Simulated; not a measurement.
# ScPd3: one candidate structure

Where does ScPd3 go from the start given, structure reported for this formula (Pm-3m, No. 221)?

Computed with an electronic-structure code (DFT PBE, scalar-relativistic, plane waves, PAW, unless a step's input says otherwise).

## 1. The system as given

It takes space group Pm-3m (No. 221, cubic). Conventional cell: a = 3.969 Å, b = 3.969 Å, c = 3.969 Å, α = 90.00°, β = 90.00°, γ = 90.00°. Sc (site symmetry m-3m) is surrounded by 12 Pd at 2.81 Å. Pd (site symmetry 4/mmm) is surrounded by 4 Sc at 2.81 Å and 8 Pd at 2.81 Å.

As a file:

```
CELL_PARAMETERS angstrom
3.96900 0.00000 0.00000
0.00000 3.96900 0.00000
0.00000 0.00000 3.96900
ATOMIC_POSITIONS crystal
Sc 0.00000 0.00000 0.00000
Pd 0.00000 0.50000 0.50000
Pd 0.50000 0.00000 0.50000
Pd 0.50000 0.50000 0.00000
```

## 2. Quick check of gap, pressure and forces

Input file input.yaml:

```yaml
crystal:
  lattice:
    - [3.969, 0.0, 0.0]
    - [0.0, 3.969, 0.0]
    - [0.0, 0.0, 3.969]
  atoms:
    - { symbol: Sc, position: [0.0, 0.0, 0.0] }
    - { symbol: Pd, position: [0.0, 0.5, 0.5] }
    - { symbol: Pd, position: [0.5, 0.0, 0.5] }
    - { symbol: Pd, position: [0.5, 0.5, 0.0] }
basis:
  ecutwfc: 420
kpoints:
  mp_grid: { grid: [4, 4, 4] }
hamiltonian:
  xc: pbe
scf:
  occupations: { method: gaussian, width: 0.1 }
  lower_state_search: "off"
output:
  forces: true
  stress: true
  eigenvalues: true
```

Launch:

```bash
dft run input.yaml --threads 1 --pin off --max-ram 2560MiB --backend cpu --events-out ev --progress --plain --runs-dir out
```

Standard output:

```text
[... 32 lines left out ...]
SCF 1 converged in 6 iterations: F = -23057.783679 eV  dr2 = 4.24e-9
SCF converged after 6 iterations
Free energy (F): -23057.783679 eV
Harris-Foulkes:  -23057.783679 eV  (|F-HF|=7.93e-10)
Internal energy: -23057.775207 eV  (E = F + TS)
E sigma→0 (E₀):  -23057.779443 eV
Entropy (-TS):   -0.008471 eV (-2.118 meV/atom)
Fermi energy:    18.046608 eV
--- Per-component energies (eV) ---
  E_band       = -591.253762
  E_kinetic    = 1809.569564
  E_local      = -6427.681127  (includes V_loc(G=0)·N_el)
  E_nonlocal   = 730.689817
  E_hartree    = 2585.343349
  E_xc         = -614.242682
  E_vxc        = -769.206036  (∫ρ·V_xc dr)
  E_paw        = -12206.303188  (= ΣΔE_a)
  E_vpaw       = -1105.317528  (= ΣTr[D̂ρ^β])
  E_aug_tail   = 0.000652  (compensation charges beyond the density's cutoff)
  E_ewald      = -8935.151592
  E_smearing   = -0.008471  (= −TS)
  E_closure    = -0.000000  (closes the sum)
  Σ components = -23057.783679   (vs F -23057.783679, Δ=0.00e0)
--- Forces (eV/Å), atoms counted from 1 ---
  atom   1  Sc    -0.00000000    -0.00000000    -0.00000000
  atom   2  Pd     0.00000000    -0.00000000     0.00000000
  atom   3  Pd    -0.00000000    -0.00000000     0.00000000
  atom   4  Pd     0.00000000     0.00000000     0.00000000
  max |Σ_I F_I| component: 8.86e-29 eV/Å
--- Stress (GPa, compression-positive) ---
        4.487425       0.000000       0.000000
        0.000000       4.487425       0.000000
       -0.000000       0.000000       4.487425
  P = ⅓ Tr σ = 4.4874 GPa (44.874 kbar)
--- Band table (eV; the first three rows and the last of 10) ---
  k-point 0: bands = ["-66.1783", "-66.1363", "-66.1363", "-32.0095", "-32.0095", "-32.0095", "-31.9069", "-31.9069", "-31.9069", "-31.7530", "-31.7530", "-31.7530", "-31.4063", "-10.0290", "-10.0290", "-10.0290", "11.1506", "12.8938", "13.0522", "13.0522", "13.3257", "13.3257", "13.3257", "15.5944", "15.5944", "15.5944", "16.9256", "16.9256", "17.5609", "17.9978", "17.9978", "17.9978", "20.8384", "20.8384", "21.2103", "21.2103", "21.2103", "21.8048"]
  k-point 1: bands = ["-66.1730", "-66.1416", "-66.1362", "-31.9956", "-31.9922", "-31.9922", "-31.9126", "-31.9126", "-31.9081", "-31.7870", "-31.7648", "-31.7648", "-31.3872", "-10.0517", "-10.0320", "-10.0320", "11.8620", "13.2638", "13.3268", "13.5473", "13.5600", "13.7191", "13.7191", "15.2803", "15.7213", "15.7213", "16.5147", "16.8588", "16.8588", "16.9365", "17.1632", "17.9989", "18.4913", "20.2415", "20.2415", "20.5273", "21.0543", "21.7519"]
  k-point 2: bands = ["-66.1643", "-66.1503", "-66.1362", "-31.9766", "-31.9677", "-31.9677", "-31.9245", "-31.9245", "-31.9094", "-31.8239", "-31.7775", "-31.7775", "-31.3701", "-10.0743", "-10.0349", "-10.0349", "13.0752", "13.5984", "13.7514", "13.9317", "14.2923", "14.6036", "14.6036", "14.8294", "15.1437", "15.1437", "15.9572", "16.2262", "16.2262", "16.3265", "16.3558", "17.0831", "17.9999", "19.6241", "19.6241", "20.2186", "20.6977", "21.7036"]
  k-point 9: bands = ["-66.1501", "-66.1501", "-66.1501", "-32.0243", "-32.0243", "-32.0243", "-32.0141", "-31.8284", "-31.8284", "-31.8284", "-31.7271", "-31.7271", "-31.4022", "-10.0517", "-10.0517", "-10.0517", "13.0908", "13.1205", "13.1205", "13.1205", "14.9525", "14.9525", "14.9525", "15.6768", "15.6768", "15.6768", "15.9930", "15.9930", "17.6594", "17.6594", "17.6594", "18.7577", "18.9796", "18.9796", "18.9796", "20.3717", "20.3717", "20.3717"]
```

Wall time 1.4 s (1 thread of Arm Neoverse V2, shared host); peak memory 0.3 GiB.

Read-out: pressure 4.5 GPa, largest force 0.00 eV/Å, gap on this mesh none (metal). Stress or forces are large, so a loose relaxation on a coarse mesh comes first.

## 3. A loose first relaxation

Changes to input.yaml since step 2:

```diff
@@ -23 +23,6 @@
   eigenvalues: true
+relax:
+  adjacent_minimum: "off"
+  f_tol: 0.04
+  max_steps: 70
+  cell: { stress_tol: 0.4 }
```

Launch:

```bash
dft run input.yaml --threads 1 --pin off --max-ram 2560MiB --backend cpu --events-out ev --progress --plain --runs-dir out
```

Standard output:

```text
Warning: RAYON_NUM_THREADS=1 ignored (pool sized by the plan → 1); use --threads N
Engine: dft, aarch64-unknown-linux-gnu
Pseudopotentials: kind: paw
Pseudopotential: Sc, paw, valence charge 11, recommended cutoff 420 eV (normal), Sc.paw
Pseudopotential: Pd, paw, valence charge 18, recommended cutoff 420 eV (normal), Pd.paw
Functional definition: PBE
  parameter kappa = 0.804
  parameter beta = 0.06672455060314922
  exchange = pbe_x(kappa = kappa, mu = beta*pi^2/3)
  correlation = pbe_c(beta = beta)
Crystal: 4 atoms, lattice volume = 62.524 Å³
Basis set: ecut = 420 eV, 1213 PW (Γ), exchange–correlation on 54×54×54 points (8 copies of the dense FFT grid, shifted against one another)
Bands: 39, of which v1, the nominal top of the filled ones, is band 33 counted from 1 (32 counted from 0)
Symmetry: 48 space group operations
Space group: Pm-3m (ITA 221), of the structure as read, at distance tolerance 4.0e-5 Å
k-points: 10 of 64
Non-local potential: Sc, projectors of the file, l = 0: 3, l = 1: 2, l = 2: 3, l = 3: 1
Non-local potential: Pd, projectors of the file, l = 0: 2, l = 1: 2, l = 2: 2, l = 3: 1
PAW form: soft (Blöchl's): semilocal exchange-correlation on the pseudo side does not see the compensation charge
PAW one-centre angular grid: Sc, 590 points (default); XC on 64 Gauss nodes
PAW one-centre angular grid: Pd, 590 points (default); XC on 64 Gauss nodes
Initial density: superposition of atomic densities (neutral atoms: chi_scale 0, normalization atom), corrected by the library's trained network
Initial wavefunctions: pseudopotential atomic-orbital guess
Functional: x = pbe(κ = 0.804, μ = 0.2195149727645171), c = pbe(β = 0.06672455060314922)
SCF iter   1: F=—  HF=-23057.784898 eV  |F-HF|=—  |Δ(HF+E_count)|=         —  Δρ=5.25e-3  dr2=1.01e-2  ethr=1.77e-3  ⟨swp⟩=4.7  Hψ=1328  notcnv=0
preconditioner: auto → Resta (q_TF=auto, 2.746 Å⁻¹)  ε∞=10.8  [insulator: Δε(μ)=0.325 eV  Ē_g=9.364 eV  σ=0.100 eV  W_gap=0.75  n_scr=26 (ndim 8)  ℏωp=29.3 eV  f_vac=0.000  D(μ)=1.70/eV (n_scr^D=6)  ε∞_Penn≈10.8]
SCF iter   2: F=—  HF=-23057.784065 eV  |F-HF|=—  |Δ(HF+E_count)|=   8.33e-4  Δρ=2.66e-3  dr2=2.82e-3  ethr=1.55e-5  ⟨swp⟩=1.4  Hψ=498  notcnv=0
SCF iter   3: F=—  HF=-23057.783748 eV  |F-HF|=—  |Δ(HF+E_count)|=   3.17e-4  Δρ=5.74e-4  dr2=2.57e-4  ethr=4.34e-6  ⟨swp⟩=2.1  Hψ=507  notcnv=0
SCF iter   4: F=—  HF=-23057.783704 eV  |F-HF|=—  |Δ(HF+E_count)|=   4.39e-5  Δρ=1.35e-4  dr2=1.03e-5  ethr=3.95e-7  ⟨swp⟩=2.0  Hψ=517  notcnv=0
SCF iter   5: F=—  HF=-23057.783679 eV  |F-HF|=—  |Δ(HF+E_count)|=   2.54e-5  Δρ=1.94e-5  dr2=1.25e-7  ethr=1.59e-8  ⟨swp⟩=2.0  Hψ=518  notcnv=0
SCF iter   6: F=-23057.783679 eV  HF=-23057.783679 eV  |F-HF|=7.89e-10  |Δ(HF+E_count)|=   5.47e-8  Δρ=3.26e-6  dr2=4.26e-9  ethr=1.54e-10  ⟨swp⟩=6.9  Hψ=1338  notcnv=0
SCF 1 converged in 6 iterations: F = -23057.783679 eV  dr2 = 4.26e-9
relax step   1: F+E_penalty+E_count = -23057.78367874 eV  Δ(F+E_penalty+E_count) = +0.000e0 eV  max|allowed force component| = 2.317e-28 eV/Å  Δτ_max = 0.0000 Å  P = +4.487 GPa  Ω = 62.524 Å³  (6 SCF iters, dr2 threshold 1.00e-7 eV, accepted)
Crystal: 4 atoms, lattice volume = 66.131 Å³
Basis set: ecut = 420 eV, 1309 PW (Γ), exchange–correlation on 54×54×54 points (8 copies of the dense FFT grid, shifted against one another)
Initial density: handed on by an earlier stage of this run
Initial wavefunctions: those handed on with the density
iter 1 solved again at ethr=6.84e-4 eV; its pass at ethr=3.10e-3 eV (dr2=4.45e-1 eV) is discarded
SCF iter   1: F=—  HF=-23057.848538 eV  |F-HF|=—  |Δ(HF+E_count)|=         —  Δρ=1.83e-2  dr2=4.47e-1  ethr=6.84e-4  ⟨swp⟩=1.0  Hψ=1631  notcnv=0
preconditioner: auto → Resta (q_TF=auto, 2.720 Å⁻¹)  ε∞=10.5  [insulator: Δε(μ)=0.381 eV  Ē_g=9.236 eV  σ=0.100 eV  W_gap=0.52  n_scr=26 (ndim 8)  ℏωp=28.5 eV  f_vac=0.000  D(μ)=1.21/eV (n_scr^D=6)  ε∞_Penn≈10.5]
SCF iter   2: F=—  HF=-23057.798857 eV  |F-HF|=—  |Δ(HF+E_count)|=   4.97e-2  Δρ=7.20e-3  dr2=8.40e-2  ethr=6.84e-4  ⟨swp⟩=2.0  Hψ=453  notcnv=0
SCF iter   3: F=—  HF=-23057.786381 eV  |F-HF|=—  |Δ(HF+E_count)|=   1.25e-2  Δρ=1.72e-3  dr2=4.90e-3  ethr=1.29e-4  ⟨swp⟩=2.0  Hψ=481  notcnv=0
SCF iter   4: F=—  HF=-23057.785529 eV  |F-HF|=—  |Δ(HF+E_count)|=   8.53e-4  Δρ=3.45e-4  dr2=6.86e-5  ethr=7.54e-6  ⟨swp⟩=2.0  Hψ=467  notcnv=0
SCF iter   5: F=—  HF=-23057.785618 eV  |F-HF|=—  |Δ(HF+E_count)|=   8.95e-5  Δρ=6.41e-5  dr2=1.57e-6  ethr=1.05e-7  ⟨swp⟩=2.2  Hψ=542  notcnv=0
SCF iter   6: F=-23057.785619 eV  HF=-23057.785619 eV  |F-HF|=1.36e-8  |Δ(HF+E_count)|=   5.13e-7  Δρ=1.11e-5  dr2=7.94e-8  ethr=6.15e-10  ⟨swp⟩=5.4  Hψ=1405  notcnv=0
SCF 2 converged in 6 iterations: F = -23057.785619 eV  dr2 = 7.94e-8
relax step   2: F+E_penalty+E_count = -23057.78561866 eV  Δ(F+E_penalty+E_count) = -1.940e-3 eV  max|allowed force component| = 9.435e-30 eV/Å  Δτ_max = 0.0000 Å  P = -3.743 GPa  Ω = 66.131 Å³  energy of the carried Pulay correction = -1.278e-3 eV  (6 SCF iters, dr2 threshold 4.00e-7 eV, accepted)
Crystal: 4 atoms, lattice volume = 64.440 Å³
Basis set: ecut = 420 eV, 1237 PW (Γ), exchange–correlation on 54×54×54 points (8 copies of the dense FFT grid, shifted against one another)
iter 1 solved again at ethr=1.14e-4 eV; its pass at ethr=3.10e-3 eV (dr2=7.40e-2 eV) is discarded
SCF iter   1: F=—  HF=-23057.818679 eV  |F-HF|=—  |Δ(HF+E_count)|=         —  Δρ=7.31e-3  dr2=7.05e-2  ethr=1.14e-4  ⟨swp⟩=1.0  Hψ=1587  notcnv=0
preconditioner: auto → Resta (q_TF=auto, 2.732 Å⁻¹)  ε∞=11.0  [insulator: Δε(μ)=0.248 eV  Ē_g=9.138 eV  σ=0.100 eV  W_gap=0.74  n_scr=26 (ndim 8)  ℏωp=28.9 eV  f_vac=0.000  D(μ)=1.75/eV (n_scr^D=18)  ε∞_Penn≈11.0]
SCF iter   2: F=—  HF=-23057.811034 eV  |F-HF|=—  |Δ(HF+E_count)|=   7.64e-3  Δρ=3.60e-3  dr2=1.99e-2  ethr=1.08e-4  ⟨swp⟩=1.2  Hψ=392  notcnv=0
SCF iter   3: F=—  HF=-23057.807764 eV  |F-HF|=—  |Δ(HF+E_count)|=   3.27e-3  Δρ=7.95e-4  dr2=1.08e-3  ethr=3.06e-5  ⟨swp⟩=1.5  Hψ=422  notcnv=0
SCF iter   4: F=—  HF=-23057.807587 eV  |F-HF|=—  |Δ(HF+E_count)|=   1.77e-4  Δρ=1.73e-4  dr2=1.59e-5  ethr=1.66e-6  ⟨swp⟩=2.0  Hψ=467  notcnv=0
SCF iter   5: F=—  HF=-23057.807642 eV  |F-HF|=—  |Δ(HF+E_count)|=   5.54e-5  Δρ=3.06e-5  dr2=2.90e-7  ethr=2.44e-8  ⟨swp⟩=2.0  Hψ=528  notcnv=0
SCF iter   6: F=-23057.807642 eV  HF=-23057.807642 eV  |F-HF|=2.12e-9  |Δ(HF+E_count)|=   1.05e-7  Δρ=5.08e-6  dr2=1.34e-8  ethr=4.47e-10  ⟨swp⟩=2.5  Hψ=1321  notcnv=0
SCF 3 converged in 6 iterations: F = -23057.807642 eV  dr2 = 1.34e-8
relax step   3: F+E_penalty+E_count = -23057.80764237 eV  Δ(F+E_penalty+E_count) = -2.202e-2 eV  max|allowed force component| = 2.501e-29 eV/Å  Δτ_max = 0.0000 Å  P = -0.227 GPa  Ω = 64.440 Å³  energy of the carried Pulay correction = -6.881e-4 eV  (6 SCF iters, dr2 threshold 4.00e-7 eV, accepted)
Initial wavefunctions: pseudopotential atomic-orbital guess (no wavefunctions were taken with the density)
iter 1 solved again at ethr=1.59e-8 eV; its pass at ethr=3.10e-3 eV (dr2=1.03e-5 eV) is discarded
SCF iter   1: F=—  HF=-23057.808077 eV  |F-HF|=—  |Δ(HF+E_count)|=         —  Δρ=3.03e-4  dr2=1.61e-6  ethr=1.59e-8  ⟨swp⟩=3.5  Hψ=2281  notcnv=0
preconditioner: auto → Resta (q_TF=auto, 2.732 Å⁻¹)  ε∞=10.8  [insulator: Δε(μ)=0.332 eV  Ē_g=9.208 eV  σ=0.100 eV  W_gap=0.75  n_scr=26 (ndim 8)  ℏωp=28.9 eV  f_vac=0.000  D(μ)=1.72/eV (n_scr^D=6)  ε∞_Penn≈10.8]
SCF iter   2: F=—  HF=-23057.808244 eV  |F-HF|=—  |Δ(HF+E_count)|=   1.67e-4  Δρ=1.54e-4  dr2=4.14e-7  ethr=2.48e-9  ⟨swp⟩=1.3  Hψ=466  notcnv=0
SCF iter   3: F=—  HF=-23057.808291 eV  |F-HF|=—  |Δ(HF+E_count)|=   4.76e-5  Δρ=7.86e-6  dr2=4.40e-9  ethr=6.37e-10  ⟨swp⟩=2.5  Hψ=546  notcnv=0
iter 4 did not close the SCF: its close was put off for the readings that it lacked (scf_convergence_deferred on its scf_iter line)
SCF iter   4: F=-23057.808291 eV  HF=-23057.808291 eV  |F-HF|=4.37e-11  |Δ(HF+E_count)|=   1.05e-7  Δρ=8.33e-7  dr2=2.86e-10  ethr=6.76e-12  ⟨swp⟩=2.3  Hψ=687  notcnv=0
iter 5 did not close the SCF: its close was put off for the readings that it lacked (scf_convergence_deferred on its scf_iter line)
SCF iter   5: F=-23057.808291 eV  HF=-23057.808291 eV  |F-HF|=7.28e-12  |Δ(HF+E_count)|=  1.09e-10  Δρ=1.08e-7  dr2=9.87e-12  ethr=1.00e-12  ⟨swp⟩=1.4  Hψ=403  notcnv=0
SCF iter   6: F=-23057.808291 eV  HF=-23057.808291 eV  |F-HF|=0.00e0  |Δ(HF+E_count)|=  3.64e-12  Δρ=3.34e-8  dr2=5.43e-13  ethr=1.00e-12  ⟨swp⟩=1.0  Hψ=820  notcnv=0
SCF 4 converged in 6 iterations: F = -23057.808291 eV  dr2 = 5.43e-13
relax step   4: F+E_penalty+E_count = -23057.80829133 eV  Δ(F+E_penalty+E_count) = -6.490e-4 eV  max|allowed force component| = 7.889e-30 eV/Å  Δτ_max = 0.0000 Å  P = -0.242 GPa  Ω = 64.440 Å³  stress off target by 2.42e-1 GPa  SCF on the basis re-selected at this cell (its energy is not comparable with the rows above)  (6 SCF iters)
basis re-selected at this cell: Δ(F+E_penalty+E_count) = -6.490e-4 eV, ΔP = -0.015 GPa vs the last step (what re-selecting the basis moved, of the pressure what is left beyond the Pulay correction that the steps carried, after the strain that the cell walked since its last selection, with what the two solves' SCF thresholds leave and, on support functions, any second-order correction that the steps lacked; it is no measure of the basis error at this ecutwfc). This SCF's stress stands 2.42e-1 GPa from its target on what of the cell is left free (relax.cell.stress_tol is 4.00e-1 GPa) and its largest allowed force component is 7.89e-30 eV/Å (relax.f_tol is 4.00e-2 eV/Å): within both
SCF converged after 6 iterations
Free energy (F): -23057.808291 eV
Harris-Foulkes:  -23057.808291 eV  (|F-HF|=0.00e0)
Internal energy: -23057.799695 eV  (E = F + TS)
E sigma→0 (E₀):  -23057.803993 eV
Entropy (-TS):   -0.008596 eV (-2.149 meV/atom)
Fermi energy:    17.344453 eV
--- Per-component energies (eV) ---
  E_band       = -630.892297
  E_kinetic    = 1806.665683
  E_local      = -6564.967726  (includes V_loc(G=0)·N_el)
  E_nonlocal   = 730.704520
  E_hartree    = 2634.630532
  E_xc         = -613.043410
  E_vxc        = -767.558597  (∫ρ·V_xc dr)
  E_paw        = -12206.112628  (= ΣΔE_a)
  E_vpaw       = -1104.997854  (= ΣTr[D̂ρ^β])
  E_aug_tail   = 0.000607  (compensation charges beyond the density's cutoff)
  E_ewald      = -8845.677272
  E_smearing   = -0.008596  (= −TS)
  E_closure    = -0.000000  (closes the sum)
  Σ components = -23057.808291   (vs F -23057.808291, Δ=0.00e0)
--- Forces (eV/Å), atoms counted from 1 ---
  atom   1  Sc     0.00000000    -0.00000000     0.00000000
  atom   2  Pd    -0.00000000    -0.00000000     0.00000000
  atom   3  Pd     0.00000000    -0.00000000     0.00000000
  atom   4  Pd     0.00000000    -0.00000000     0.00000000
  max |Σ_I F_I| component: 1.89e-29 eV/Å
--- Stress (GPa, compression-positive) ---
       -0.242239      -0.000000      -0.000000
        0.000000      -0.242239      -0.000000
       -0.000000      -0.000000      -0.242239
  P = ⅓ Tr σ = -0.2422 GPa (-2.422 kbar)
--- Band table (eV; the first three rows and the last of 10) ---
  k-point 0: bands = ["-66.7806", "-66.7441", "-66.7441", "-32.6000", "-32.6000", "-32.6000", "-32.5108", "-32.5108", "-32.5108", "-32.3665", "-32.3665", "-32.3665", "-32.1788", "-10.7903", "-10.7903", "-10.7903", "10.6374", "12.4285", "12.5732", "12.5732", "12.8420", "12.8420", "12.8420", "15.0055", "15.0055", "15.0055", "16.2755", "16.2755", "16.8756", "17.2952", "17.2952", "17.2952", "20.0579", "20.0579", "20.4740", "20.4740", "20.4740", "20.9889", "20.9889"]
  k-point 1: bands = ["-66.7759", "-66.7487", "-66.7441", "-32.5916", "-32.5847", "-32.5847", "-32.5158", "-32.5158", "-32.5119", "-32.3979", "-32.3770", "-32.3770", "-32.1568", "-10.8098", "-10.7927", "-10.7927", "11.3309", "12.7785", "12.8316", "13.0501", "13.0674", "13.2155", "13.2155", "14.7073", "15.1233", "15.1233", "15.8853", "16.2172", "16.2172", "16.2857", "16.4999", "17.2961", "17.7976", "19.5010", "19.5010", "19.7647", "20.2826", "20.9390", "23.0291"]
  k-point 2: bands = ["-66.7684", "-66.7562", "-66.7441", "-32.5807", "-32.5631", "-32.5631", "-32.5263", "-32.5263", "-32.5129", "-32.4276", "-32.3882", "-32.3882", "-32.1387", "-10.8292", "-10.7950", "-10.7950", "12.5471", "13.0298", "13.2519", "13.4255", "13.7673", "14.0504", "14.0504", "14.2768", "14.5823", "14.5823", "15.3385", "15.6072", "15.6072", "15.7124", "15.7332", "16.4249", "17.2971", "18.9120", "18.9120", "19.4714", "19.9468", "20.8932", "25.8500"]
  k-point 9: bands = ["-66.7561", "-66.7561", "-66.7561", "-32.6153", "-32.6153", "-32.6153", "-32.5975", "-32.4406", "-32.4406", "-32.4406", "-32.3413", "-32.3413", "-32.1753", "-10.8103", "-10.8103", "-10.8103", "12.5791", "12.6308", "12.6308", "12.6308", "14.3957", "14.3957", "14.3957", "15.0895", "15.0895", "15.0895", "15.3843", "15.3843", "16.9723", "16.9723", "16.9723", "18.1340", "18.2835", "18.2835", "18.2835", "19.5997", "19.5997", "19.5997", "20.6524"]
--- Relaxed structure (3 steps of the walk, 3 accepted, 1 SCFs on fresh bases) ---
  F+E_penalty+E_count = -23057.80829133 eV   max|allowed force component| = 7.889e-30 eV/Å   (the final SCF, on the basis selected at the relaxed cell)
  cell:  # Å, volume = 64.4400 Å³
    - [4.009146567213035, 1.0592614694129795e-33, -3.8518598887744713e-34]
    - [1.0592614694129795e-33, 4.009146567213035, -6.419766481290786e-35]
    - [-3.8518598887744713e-34, -6.419766481290786e-35, 4.009146567213035]
  atoms:
    - { symbol: Sc, position: [3.1945172085027076e-34, -8.896123871780537e-35, -1.213107800696876e-35] }
    - { symbol: Pd, position: [-4.892868129480363e-34, 0.5, 0.5] }
    - { symbol: Pd, position: [0.5, -8.087385337997113e-36, 0.5] }
    - { symbol: Pd, position: [0.5, 0.5, 4.043692668960176e-36] }
```

It took 6.6 s on 1 thread of Arm Neoverse V2, shared host; peak memory 0.32 GiB.

Step by step:

```
step  energy from step 1 (eV/cell)  largest force component (eV/Å)  pressure (GPa)  volume (Å³)
   1                        0.0000                          0.0000            4.49        62.52
   2                       -0.0019                          0.0000           -3.74        66.13
   3                       -0.0240                          0.0000           -0.23        64.44
   4                       -0.0246                          0.0000           -0.24        64.44
```

Step 1 is the start. Step 4 repeats the geometry before it on a plane-wave basis chosen anew for that cell, so its energy need not be comparable with the rows above.

|  | before | after | change |
| --- | --- | --- | --- |
| a (Å) | 3.969 | 4.009 | +1.0 % |
| b (Å) | 3.969 | 4.009 | +1.0 % |
| c (Å) | 3.969 | 4.009 | +1.0 % |
| volume (Å³/atom) | 15.63 | 16.11 | +3.1 % |
| shortest distance (Å) | 2.807 | 2.835 | +1.0 % |
| space group (0.01 Å) | Pm-3m | Pm-3m | same |

Forces and stress were held to the start's 48 operations: a distortion of lower symmetry was not tested.

[end of part 1 of 2]
